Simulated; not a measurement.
# ReC6: a trial structure relaxed

The task: take a trial cell of ReC6 to zero force and stress.

Program: an electronic-structure code. Level of theory: DFT PBE, scalar-relativistic, plane waves, PAW. These are calculated values, not measurements.

### Step 1. Starting point

The structure is cubic, space group Pm-3m (No. 221). Conventional cell: a = 4.507 Å, b = 4.507 Å, c = 4.507 Å, α = 90.00°, β = 90.00°, γ = 90.00°. Re (site symmetry m-3m) is surrounded by 24 C at 3.31 Å. C (site symmetry 4mm) has 5 C at 1.79 to 1.92 Å as nearest neighbours.

Coordinates:

```cif
data_structure
_symmetry_space_group_name_H-M 'P 1'
_symmetry_Int_Tables_number 1
_cell_length_a 4.5071
_cell_length_b 4.5071
_cell_length_c 4.5071
_cell_angle_alpha 90.000
_cell_angle_beta 90.000
_cell_angle_gamma 90.000
_cell_volume 91.56
loop_
_atom_site_label
_atom_site_type_symbol
_atom_site_fract_x
_atom_site_fract_y
_atom_site_fract_z
_atom_site_occupancy
Re1 Re 0.00000 0.00000 0.00000 1
C1 C 0.80113 0.50000 0.50000 1
C2 C 0.19887 0.50000 0.50000 1
C3 C 0.50000 0.50000 0.80113 1
C4 C 0.50000 0.50000 0.19887 1
C5 C 0.50000 0.19887 0.50000 1
C6 C 0.50000 0.80113 0.50000 1
```

A structure generator made this guess: species swapped into a database cell of YB6 (Pm-3m, No. 221), with Re on the Y sites and C on the B sites. The dimensions are guesses.

### Step 2. The guess as it stands, on a coarse mesh

File input.yaml:

```yaml
crystal:
  lattice:
    - [4.50709893, 0.0, 0.0]
    - [0.0, 4.50709893, 0.0]
    - [0.0, 0.0, 4.50709893]
  atoms:
    - { symbol: Re, position: [0.0, 0.0, 0.0] }
    - { symbol: C, position: [0.80113411, 0.5, 0.5] }
    - { symbol: C, position: [0.19886589, 0.5, 0.5] }
    - { symbol: C, position: [0.5, 0.5, 0.80113411] }
    - { symbol: C, position: [0.5, 0.5, 0.19886589] }
    - { symbol: C, position: [0.5, 0.19886589, 0.5] }
    - { symbol: C, position: [0.5, 0.80113411, 0.5] }
basis:
  ecutwfc: 420
kpoints:
  mp_grid: { grid: [4, 4, 4] }
hamiltonian:
  xc: pbe
scf:
  occupations: { method: gaussian, width: 0.1 }
  lower_state_search: "off"
output:
  forces: true
  stress: true
  eigenvalues: true
```

Started as:

```sh
dft run input.yaml --threads 1 --pin off --max-ram 2048MiB --backend cpu --events-out ev --progress --plain --runs-dir out
```

Log (excerpt; [...] marks lines left out):

```text
[...]
SCF converged after 7 iterations
Free energy (F): -12344.212884 eV
[...]
E sigma→0 (E₀):  -12344.171366 eV
Entropy (-TS):   -0.083037 eV (-11.862 meV/atom)
Fermi energy:    7.509644 eV
[...]
--- Forces (eV/Å), atoms counted from 1 ---
  atom   1  Re    -0.00000000     0.00000000    -0.00000000
  atom   2  C      0.70749110     0.00000000     0.00000000
  atom   3  C     -0.70749110    -0.00000000     0.00000000
  atom   4  C     -0.00000000     0.00000000     0.70749110
  atom   5  C     -0.00000000     0.00000000    -0.70749110
  atom   6  C      0.00000000    -0.70749110     0.00000000
  atom   7  C     -0.00000000     0.70749110     0.00000000
[...]
--- Stress (GPa, compression-positive) ---
      -27.206370       0.000000       0.000000
       -0.000000     -27.206370       0.000000
        0.000000       0.000000     -27.206370
  P = ⅓ Tr σ = -27.2064 GPa (-272.064 kbar)
--- Band table (eV; the first three rows and the last of 10) ---
  k-point 0: bands = ["-72.2343", "-34.1000", "-34.1000", "-34.1000", "-10.3599", "-3.1337", "-3.1337", "-3.1337", "-3.1308", "-3.1308", "-1.5464", "3.9493", "3.9493", "3.9493", "6.6617", "6.6617", "6.6617", "6.9688", "6.9688", "6.9910", "7.5796", "7.5796", "7.5796", "8.2081", "8.2081", [...]
[...]
```

It took 1.6 s on 1 thread of Arm Neoverse V1, shared host; peak memory 0.31 GiB.

From the probe: pressure -27.2 GPa, largest force 0.71 eV/Å, gap on this mesh none (metal). A guess like this is first relaxed loosely on the coarse mesh.

### Step 3. Rough relaxation on the coarse mesh

Edit input.yaml of step 2 so:

```diff
@@ -26 +26,6 @@
   eigenvalues: true
+relax:
+  adjacent_minimum: "off"
+  f_tol: 0.04
+  max_steps: 70
+  cell: { stress_tol: 0.4 }
```

Started as:

```sh
dft run input.yaml --threads 1 --pin off --max-ram 2048MiB --backend cpu --events-out ev --progress --plain --runs-dir out
```

Log:

```text
Warning: RAYON_NUM_THREADS=1 ignored (pool sized by the plan → 1); use --threads N
Engine: dft, aarch64-unknown-linux-gnu
Pseudopotentials: kind: paw
Pseudopotential: Re, paw, valence charge 15, recommended cutoff 420 eV (normal), Re.paw
Pseudopotential: C, paw, valence charge 4, recommended cutoff 420 eV (normal), C.paw
Functional definition: PBE
  parameter kappa = 0.804
  parameter beta = 0.06672455060314922
  exchange = pbe_x(kappa = kappa, mu = beta*pi^2/3)
  correlation = pbe_c(beta = beta)
Crystal: 7 atoms, lattice volume = 91.557 Å³
Basis set: ecut = 420 eV, 1791 PW (Γ), exchange–correlation on 64×64×64 points (8 copies of the dense FFT grid, shifted against one another)
Bands: 27, of which v1, the nominal top of the filled ones, is band 20 counted from 1 (19 counted from 0)
Symmetry: 48 space group operations
Space group: Pm-3m (ITA 221), of the structure as read, at distance tolerance 4.5e-5 Å
k-points: 10 of 64
Non-local potential: Re, projectors of the file, l = 0: 3, l = 1: 2, l = 2: 2, l = 3: 1
Non-local potential: C, projectors of the file, l = 0: 2, l = 1: 2, l = 2: 1
PAW form: soft (Blöchl's): semilocal exchange-correlation on the pseudo side does not see the compensation charge
PAW one-centre angular grid: Re, 590 points (default); XC on 64 Gauss nodes
PAW one-centre angular grid: C, 110 points (default); XC on 64 Gauss nodes
Initial density: superposition of atomic densities (neutral atoms: chi_scale 0, normalization atom), corrected by the library's trained network
Initial wavefunctions: pseudopotential atomic-orbital guess
Functional: x = pbe(κ = 0.804, μ = 0.2195149727645171), c = pbe(β = 0.06672455060314922)
SCF iter   1: F=—  HF=-12344.348226 eV  |F-HF|=—  |Δ(HF+E_count)|=         —  Δρ=3.99e-2  dr2=3.77e0  ethr=1.77e-3  ⟨swp⟩=4.3  Hψ=1009  notcnv=0
preconditioner: auto → Kerker (q_TF=auto, 2.367 Å⁻¹)  [metal: Δε(μ)=0.047 eV  Ē_g=7.567 eV  σ=0.100 eV  W_gap=0.26  n_scr=18 (ndim 8)  ℏωp=21.6 eV  f_vac=0.000  D(μ)=16.89/eV (n_scr^D=304)]
SCF iter   2: F=—  HF=-12344.237877 eV  |F-HF|=—  |Δ(HF+E_count)|=   1.10e-1  Δρ=1.74e-2  dr2=6.81e-1  ethr=1.77e-3  ⟨swp⟩=1.0  Hψ=350  notcnv=0
SCF iter   3: F=—  HF=-12344.212256 eV  |F-HF|=—  |Δ(HF+E_count)|=   2.56e-2  Δρ=2.99e-3  dr2=8.55e-3  ethr=1.75e-3  ⟨swp⟩=1.0  Hψ=263  notcnv=0
SCF iter   4: F=—  HF=-12344.212786 eV  |F-HF|=—  |Δ(HF+E_count)|=   5.30e-4  Δρ=5.70e-4  dr2=2.45e-4  ethr=2.19e-5  ⟨swp⟩=2.4  Hψ=416  notcnv=0
SCF iter   5: F=—  HF=-12344.212803 eV  |F-HF|=—  |Δ(HF+E_count)|=   1.74e-5  Δρ=2.35e-4  dr2=4.60e-5  ethr=6.28e-7  ⟨swp⟩=1.6  Hψ=336  notcnv=0
SCF iter   6: F=—  HF=-12344.212884 eV  |F-HF|=—  |Δ(HF+E_count)|=   8.08e-5  Δρ=4.00e-5  dr2=1.56e-6  ethr=1.18e-7  ⟨swp⟩=2.1  Hψ=406  notcnv=0
SCF iter   7: F=-12344.212884 eV  HF=-12344.212884 eV  |F-HF|=1.15e-8  |Δ(HF+E_count)|=   1.18e-7  Δρ=6.08e-6  dr2=3.56e-8  ethr=2.56e-10  ⟨swp⟩=7.0  Hψ=1107  notcnv=0
SCF 1 converged in 7 iterations: F = -12344.212884 eV  dr2 = 3.56e-8
relax step   1: F+E_penalty+E_count = -12344.21288420 eV  Δ(F+E_penalty+E_count) = +0.000e0 eV  max|allowed force component| = 7.075e-1 eV/Å  Δτ_max = 0.0000 Å  P = -27.206 GPa  Ω = 91.557 Å³  (7 SCF iters, dr2 threshold 1.00e-7 eV, accepted)
Crystal: 7 atoms, lattice volume = 78.809 Å³
Basis set: ecut = 420 eV, 1551 PW (Γ), exchange–correlation on 64×64×64 points (8 copies of the dense FFT grid, shifted against one another)
Initial density: handed on by an earlier stage of this run
Initial wavefunctions: those handed on with the density
iter 1 solved again at ethr=4.58e-4 eV; its pass at ethr=3.10e-3 eV (dr2=1.79e-1 eV) is discarded
SCF iter   1: F=—  HF=-12346.698190 eV  |F-HF|=—  |Δ(HF+E_count)|=         —  Δρ=1.24e-2  dr2=1.75e-1  ethr=4.58e-4  ⟨swp⟩=1.0  Hψ=1545  notcnv=0
preconditioner: auto → Kerker (q_TF=auto, 2.426 Å⁻¹)  [metal: Δε(μ)=0.047 eV  Ē_g=8.260 eV  σ=0.100 eV  W_gap=0.25  n_scr=18 (ndim 8)  ℏωp=23.3 eV  f_vac=0.000  D(μ)=12.35/eV (n_scr^D=202)]
SCF iter   2: F=—  HF=-12346.689625 eV  |F-HF|=—  |Δ(HF+E_count)|=   8.56e-3  Δρ=7.14e-3  dr2=6.43e-2  ethr=4.48e-4  ⟨swp⟩=1.0  Hψ=270  notcnv=0
SCF iter   3: F=—  HF=-12346.683227 eV  |F-HF|=—  |Δ(HF+E_count)|=   6.40e-3  Δρ=9.10e-4  dr2=8.29e-4  ethr=1.65e-4  ⟨swp⟩=1.0  Hψ=270  notcnv=0
SCF iter   4: F=—  HF=-12346.683441 eV  |F-HF|=—  |Δ(HF+E_count)|=   2.13e-4  Δρ=1.96e-4  dr2=1.55e-5  ethr=2.12e-6  ⟨swp⟩=2.1  Hψ=374  notcnv=0
SCF iter   5: F=—  HF=-12346.683416 eV  |F-HF|=—  |Δ(HF+E_count)|=   2.43e-5  Δρ=5.23e-5  dr2=3.06e-6  ethr=3.97e-8  ⟨swp⟩=2.3  Hψ=408  notcnv=0
SCF iter   6: F=-12346.683417 eV  HF=-12346.683417 eV  |F-HF|=5.13e-8  |Δ(HF+E_count)|=   8.64e-7  Δρ=1.39e-5  dr2=1.24e-7  ethr=1.79e-9  ⟨swp⟩=5.3  Hψ=1087  notcnv=0
SCF 2 converged in 6 iterations: F = -12346.683417 eV  dr2 = 1.24e-7
relax step   2: F+E_penalty+E_count = -12346.68341713 eV  Δ(F+E_penalty+E_count) = -2.471e0 eV  max|allowed force component| = 1.571e0 eV/Å  Δτ_max = 0.0247 Å  P = -28.235 GPa  Ω = 78.809 Å³  energy of the carried Pulay correction = +2.277e-2 eV  (6 SCF iters, dr2 threshold 7.00e-7 eV, accepted)
Crystal: 7 atoms, lattice volume = 67.399 Å³
Basis set: ecut = 420 eV, 1357 PW (Γ), exchange–correlation on 64×64×64 points (8 copies of the dense FFT grid, shifted against one another)
iter 1 solved again at ethr=1.48e-3 eV; its pass at ethr=3.10e-3 eV (dr2=5.78e-1 eV) is discarded
SCF iter   1: F=—  HF=-12348.940322 eV  |F-HF|=—  |Δ(HF+E_count)|=         —  Δρ=2.38e-2  dr2=5.66e-1  ethr=1.48e-3  ⟨swp⟩=1.0  Hψ=1569  notcnv=0
preconditioner: auto → Kerker (q_TF=auto, 2.491 Å⁻¹)  [metal: Δε(μ)=0.022 eV  Ē_g=9.412 eV  σ=0.100 eV  W_gap=0.12  n_scr=18 (ndim 8)  ℏωp=25.2 eV  f_vac=0.000  D(μ)=10.81/eV (n_scr^D=178)]
SCF iter   2: F=—  HF=-12348.882377 eV  |F-HF|=—  |Δ(HF+E_count)|=   5.79e-2  Δρ=1.31e-2  dr2=1.71e-1  ethr=1.45e-3  ⟨swp⟩=1.0  Hψ=270  notcnv=0
SCF iter   3: F=—  HF=-12348.853079 eV  |F-HF|=—  |Δ(HF+E_count)|=   2.93e-2  Δρ=1.88e-3  dr2=2.67e-3  ethr=4.38e-4  ⟨swp⟩=2.9  Hψ=427  notcnv=0
SCF iter   4: F=—  HF=-12348.853190 eV  |F-HF|=—  |Δ(HF+E_count)|=   1.11e-4  Δρ=1.40e-3  dr2=3.29e-3  ethr=6.84e-6  ⟨swp⟩=2.4  Hψ=416  notcnv=0
SCF iter   5: F=—  HF=-12348.853045 eV  |F-HF|=—  |Δ(HF+E_count)|=   1.45e-4  Δρ=4.39e-4  dr2=2.94e-4  ethr=6.84e-6  ⟨swp⟩=1.0  Hψ=270  notcnv=0
SCF iter   6: F=—  HF=-12348.853006 eV  |F-HF|=—  |Δ(HF+E_count)|=   3.94e-5  Δρ=3.99e-5  dr2=8.09e-7  ethr=7.53e-7  ⟨swp⟩=1.0  Hψ=270  notcnv=0
SCF iter   7: F=-12348.853006 eV  HF=-12348.853006 eV  |F-HF|=1.56e-7  |Δ(HF+E_count)|=   3.69e-7  Δρ=1.36e-5  dr2=2.14e-7  ethr=1.79e-9  ⟨swp⟩=5.4  Hψ=1120  notcnv=0
SCF 3 converged in 7 iterations: F = -12348.853006 eV  dr2 = 2.14e-7
relax step   3: F+E_penalty+E_count = -12348.85300602 eV  Δ(F+E_penalty+E_count) = -2.170e0 eV  max|allowed force component| = 2.130e0 eV/Å  Δτ_max = 0.0344 Å  P = -22.798 GPa  Ω = 67.399 Å³  energy of the carried Pulay correction = +4.625e-2 eV  (7 SCF iters, dr2 threshold 7.00e-7 eV, accepted)
[... 11 lines left out ...]
relax step   4: F+E_penalty+E_count = -12350.22020032 eV  Δ(F+E_penalty+E_count) = -1.367e0 eV  max|allowed force component| = 9.549e-1 eV/Å  Δτ_max = 0.0637 Å  P = +4.006 GPa  Ω = 57.251 Å³  energy of the carried Pulay correction = +7.017e-2 eV  (7 SCF iters, dr2 threshold 7.00e-7 eV, accepted)
[... 11 lines left out ...]
relax step   5: F+E_penalty+E_count = -12350.25291519 eV  Δ(F+E_penalty+E_count) = -3.271e-2 eV  max|allowed force component| = 1.078e-3 eV/Å  Δτ_max = 0.0139 Å  P = -1.696 GPa  Ω = 57.766 Å³  energy of the carried Pulay correction = +6.888e-2 eV  (7 SCF iters, dr2 threshold 7.00e-7 eV, accepted)
[... 12 lines left out ...]
relax step   6: F+E_penalty+E_count = -12350.25616110 eV  Δ(F+E_penalty+E_count) = -3.246e-3 eV  max|allowed force component| = 5.040e-2 eV/Å  Δτ_max = 0.0011 Å  P = -0.605 GPa  Ω = 57.447 Å³  energy of the carried Pulay correction = +6.968e-2 eV  (6 SCF iters, dr2 threshold 7.00e-7 eV, accepted)
[... 11 lines left out ...]
relax step   7: F+E_penalty+E_count = -12350.25792528 eV  Δ(F+E_penalty+E_count) = -1.764e-3 eV  max|allowed force component| = 2.609e-2 eV/Å  Δτ_max = 0.0026 Å  P = +0.172 GPa  Ω = 57.134 Å³  energy of the carried Pulay correction = +7.046e-2 eV  (6 SCF iters, dr2 threshold 7.00e-7 eV, accepted)
Basis set: ecut = 420 eV, 1141 PW (Γ), exchange–correlation on 54×54×54 points (8 copies of the dense FFT grid, shifted against one another)
Initial wavefunctions: pseudopotential atomic-orbital guess (no wavefunctions were taken with the density)
iter 1 solved again at ethr=9.63e-7 eV; its pass at ethr=3.10e-3 eV (dr2=3.75e-4 eV) is discarded
SCF iter   1: F=—  HF=-12350.235340 eV  |F-HF|=—  |Δ(HF+E_count)|=         —  Δρ=9.08e-4  dr2=9.64e-5  ethr=9.63e-7  ⟨swp⟩=3.2  Hψ=1728  notcnv=0
preconditioner: auto → Kerker (q_TF=auto, 2.560 Å⁻¹)  [metal: Δε(μ)=0.022 eV  Ē_g=10.682 eV  σ=0.100 eV  W_gap=0.12  n_scr=18 (ndim 8)  ℏωp=27.4 eV  f_vac=0.000  D(μ)=9.25/eV (n_scr^D=170)]
SCF iter   2: F=—  HF=-12350.235372 eV  |F-HF|=—  |Δ(HF+E_count)|=   3.16e-5  Δρ=4.88e-4  dr2=2.61e-5  ethr=2.47e-7  ⟨swp⟩=1.0  Hψ=270  notcnv=0
SCF iter   3: F=—  HF=-12350.235412 eV  |F-HF|=—  |Δ(HF+E_count)|=   4.03e-5  Δρ=2.57e-5  dr2=1.13e-7  ethr=6.69e-8  ⟨swp⟩=2.2  Hψ=423  notcnv=0
SCF iter   4: F=—  HF=-12350.235414 eV  |F-HF|=—  |Δ(HF+E_count)|=   2.10e-6  Δρ=5.20e-6  dr2=2.41e-8  ethr=2.90e-10  ⟨swp⟩=2.0  Hψ=462  notcnv=0
iter 5 did not close the SCF: its close was put off for the readings that it lacked (scf_convergence_deferred on its scf_iter line)
SCF iter   5: F=-12350.235414 eV  HF=-12350.235414 eV  |F-HF|=8.71e-10  |Δ(HF+E_count)|=   1.15e-9  Δρ=1.14e-6  dr2=1.24e-9  ethr=6.17e-11  ⟨swp⟩=1.0  Hψ=270  notcnv=0
SCF iter   6: F=-12350.235414 eV  HF=-12350.235414 eV  |F-HF|=1.82e-11  |Δ(HF+E_count)|=  2.00e-11  Δρ=2.14e-7  dr2=3.88e-11  ethr=3.18e-12  ⟨swp⟩=2.7  Hψ=805  notcnv=0
SCF 8 converged in 6 iterations: F = -12350.235414 eV  dr2 = 3.88e-11
relax step   8: F+E_penalty+E_count = -12350.23541399 eV  Δ(F+E_penalty+E_count) = +2.251e-2 eV  max|allowed force component| = 2.294e-2 eV/Å  Δτ_max = 0.0000 Å  P = -0.171 GPa  Ω = 57.134 Å³  stress off target by 1.71e-1 GPa  SCF on the basis re-selected at this cell (its energy is not comparable with the rows above)  (6 SCF iters)
basis re-selected at this cell: Δ(F+E_penalty+E_count) = +2.251e-2 eV, ΔP = -0.344 GPa vs the last step (what re-selecting the basis moved, of the pressure what is left beyond the Pulay correction that the steps carried, after the strain that the cell walked since its last selection, with what the two solves' SCF thresholds leave and, on support functions, any second-order correction that the steps lacked; it is no measure of the basis error at this ecutwfc). The dense FFT grid was sized anew with the basis: this SCF ran on 27×27×27 points, the steps before it on 32×32×32, so part of this shift can come from that change (see relax.cell in the input reference). This SCF's stress stands 1.71e-1 GPa from its target on what of the cell is left free (relax.cell.stress_tol is 4.00e-1 GPa) and its largest allowed force component is 2.29e-2 eV/Å (relax.f_tol is 4.00e-2 eV/Å): within both
SCF converged after 6 iterations
Free energy (F): -12350.235414 eV
Harris-Foulkes:  -12350.235414 eV  (|F-HF|=1.82e-11)
Internal energy: -12350.188979 eV  (E = F + TS)
E sigma→0 (E₀):  -12350.212196 eV
Entropy (-TS):   -0.046435 eV (-6.634 meV/atom)
Fermi energy:    15.293307 eV
--- Per-component energies (eV) ---
  E_band       = -82.579810
  E_kinetic    = 1074.919803
  E_local      = -1472.434971  (includes V_loc(G=0)·N_el)
  E_nonlocal   = 216.219035
  E_hartree    = 466.202560
  E_xc         = -684.225659
  E_vxc        = -651.632880  (∫ρ·V_xc dr)
  E_paw        = -9254.157216  (= ΣΔE_a)
  E_vpaw       = -182.055726  (= ΣTr[D̂ρ^β])
  E_aug_tail   = -0.000035  (compensation charges beyond the density's cutoff)
  E_ewald      = -2696.712496
  E_smearing   = -0.046435  (= −TS)
  E_closure    = 0.000000  (closes the sum)
  Σ components = -12350.235414   (vs F -12350.235414, Δ=0.00e0)
--- Forces (eV/Å), atoms counted from 1 ---
  atom   1  Re     0.00000000     0.00000000     0.00000000
  atom   2  C     -0.02294028     0.00000000     0.00000000
  atom   3  C      0.02294028    -0.00000000    -0.00000000
  atom   4  C     -0.00000000     0.00000000    -0.02294028
  atom   5  C      0.00000000    -0.00000000     0.02294028
  atom   6  C     -0.00000000     0.02294028    -0.00000000
  atom   7  C      0.00000000    -0.02294028     0.00000000
  max |Σ_I F_I| component: 6.94e-17 eV/Å
--- Stress (GPa, compression-positive) ---
       -0.171223       0.000000      -0.000000
        0.000000      -0.171223      -0.000000
       -0.000000      -0.000000      -0.171223
  P = ⅓ Tr σ = -0.1712 GPa (-1.712 kbar)
--- Band table (eV; the first three rows and the last of 10) ---
  k-point 0: bands = ["-64.2430", "-26.2301", "-26.2301", "-26.2301", "-7.2688", "0.0631", "0.0631", "1.4492", "1.9737", "1.9737", "1.9737", "10.4443", "10.4443", "10.4443", "11.5976", "11.5976", "11.5976", "13.5865", "13.5865", "14.5699", "15.5050", "15.5050", "15.5050", "15.6014", "15.6014", "15.6014", "20.2847"]
  k-point 1: bands = ["-64.2429", "-26.2394", "-26.2291", "-26.2291", "-6.9857", "-1.5650", "0.1376", "1.1232", "2.1856", "2.1856", "4.2977", "8.4535", "8.4535", "10.3049", "10.6675", "12.8035", "12.8035", "13.3602", "14.3092", "14.9993", "15.1203", "15.1203", "15.2190", "17.4147", "18.2029", "18.2029", "18.6894"]
  k-point 2: bands = ["-64.2428", "-26.2487", "-26.2282", "-26.2282", "-6.6199", "-2.6945", "0.2151", "1.2118", "2.4387", "2.4387", "5.6674", "7.3932", "7.3932", "9.5525", "10.9384", "12.4557", "12.4557", "13.3589", "14.4667", "15.1914", "16.3675", "16.3811", "16.6163", "16.6163", "19.3810", "20.0654", "20.6797"]
  k-point 9: bands = ["-64.2423", "-26.2438", "-26.2438", "-26.2438", "-5.3709", "-2.1173", "-2.1173", "-2.1173", "5.1344", "5.1344", "5.1344", "7.0736", "7.0736", "7.0736", "14.7620", "15.1714", "15.1714", "15.1714", "15.5110", "15.5110", "15.7246", "15.7246", "15.7246", "16.2671", "16.2671", "19.0313", "19.0313"]
--- Relaxed structure (7 steps of the walk, 7 accepted, 1 SCFs on fresh bases) ---
  F+E_penalty+E_count = -12350.23541399 eV   max|allowed force component| = 2.294e-2 eV/Å   (the final SCF, on the basis selected at the relaxed cell)
  cell:  # Å, volume = 57.1343 Å³
    - [3.8515221331414455, 3.402476235084117e-33, -2.0703746902162782e-33]
    - [3.402476235084117e-33, 3.8515221331414455, 2.5679065925163143e-34]
    - [-1.0432120532097526e-33, 2.5679065925163143e-34, 3.8515221331414455]
  atoms:
    - { symbol: Re, position: [6.598061678453302e-19, 4.398707785635548e-19, 3.815270829851971e-36] }
    - { symbol: C, position: [0.8244765676028555, 0.49999999999999994, 0.49999999999999994] }
    - { symbol: C, position: [0.17552343239714444, 0.49999999999999994, 0.49999999999999994] }
    - { symbol: C, position: [0.49999999999999994, 0.49999999999999994, 0.8244765676028555] }
    - { symbol: C, position: [0.49999999999999994, 0.49999999999999994, 0.17552343239714444] }
    - { symbol: C, position: [0.49999999999999994, 0.17552343239714444, 0.49999999999999994] }
    - { symbol: C, position: [0.49999999999999994, 0.8244765676028555, 0.49999999999999994] }
```

Run time: 13 s. Hardware: 1 thread of Arm Neoverse V1, shared host; peak memory 0.34 GiB.

Step by step:

```
step  energy from step 1 (eV/cell)  largest force component (eV/Å)  pressure (GPa)  volume (Å³)
   1                        0.0000                          0.7075          -27.21        91.56
   2                       -2.4705                          1.5713          -28.23        78.81
   3                       -4.6401                          2.1301          -22.80        67.40
   4                       -6.0073                          0.9549            4.01        57.25
   5                       -6.0400                          0.0011           -1.70        57.77
   6                       -6.0433                          0.0504           -0.60        57.45
   7                       -6.0450                          0.0261            0.17        57.13
   8                       -6.0225                          0.0229           -0.17        57.13
```

Step 1 is the start. Step 8 repeats the geometry before it on a plane-wave basis chosen anew for that cell, so its energy need not be comparable with the rows above.

|  | before | after | change |
| --- | --- | --- | --- |
| a (Å) | 4.507 | 3.852 | -14.5 % |
| b (Å) | 4.507 | 3.852 | -14.5 % |
| c (Å) | 4.507 | 3.852 | -14.5 % |
| volume (Å³/atom) | 13.08 | 8.16 | -37.6 % |
| shortest distance (Å) | 1.793 | 1.352 | -24.6 % |
| space group (0.01 Å) | Pm-3m | Pm-3m | same |

The run keeps the 48 symmetry operations of the start, so it could not have lowered the symmetry.

[end of part 1 of 2]
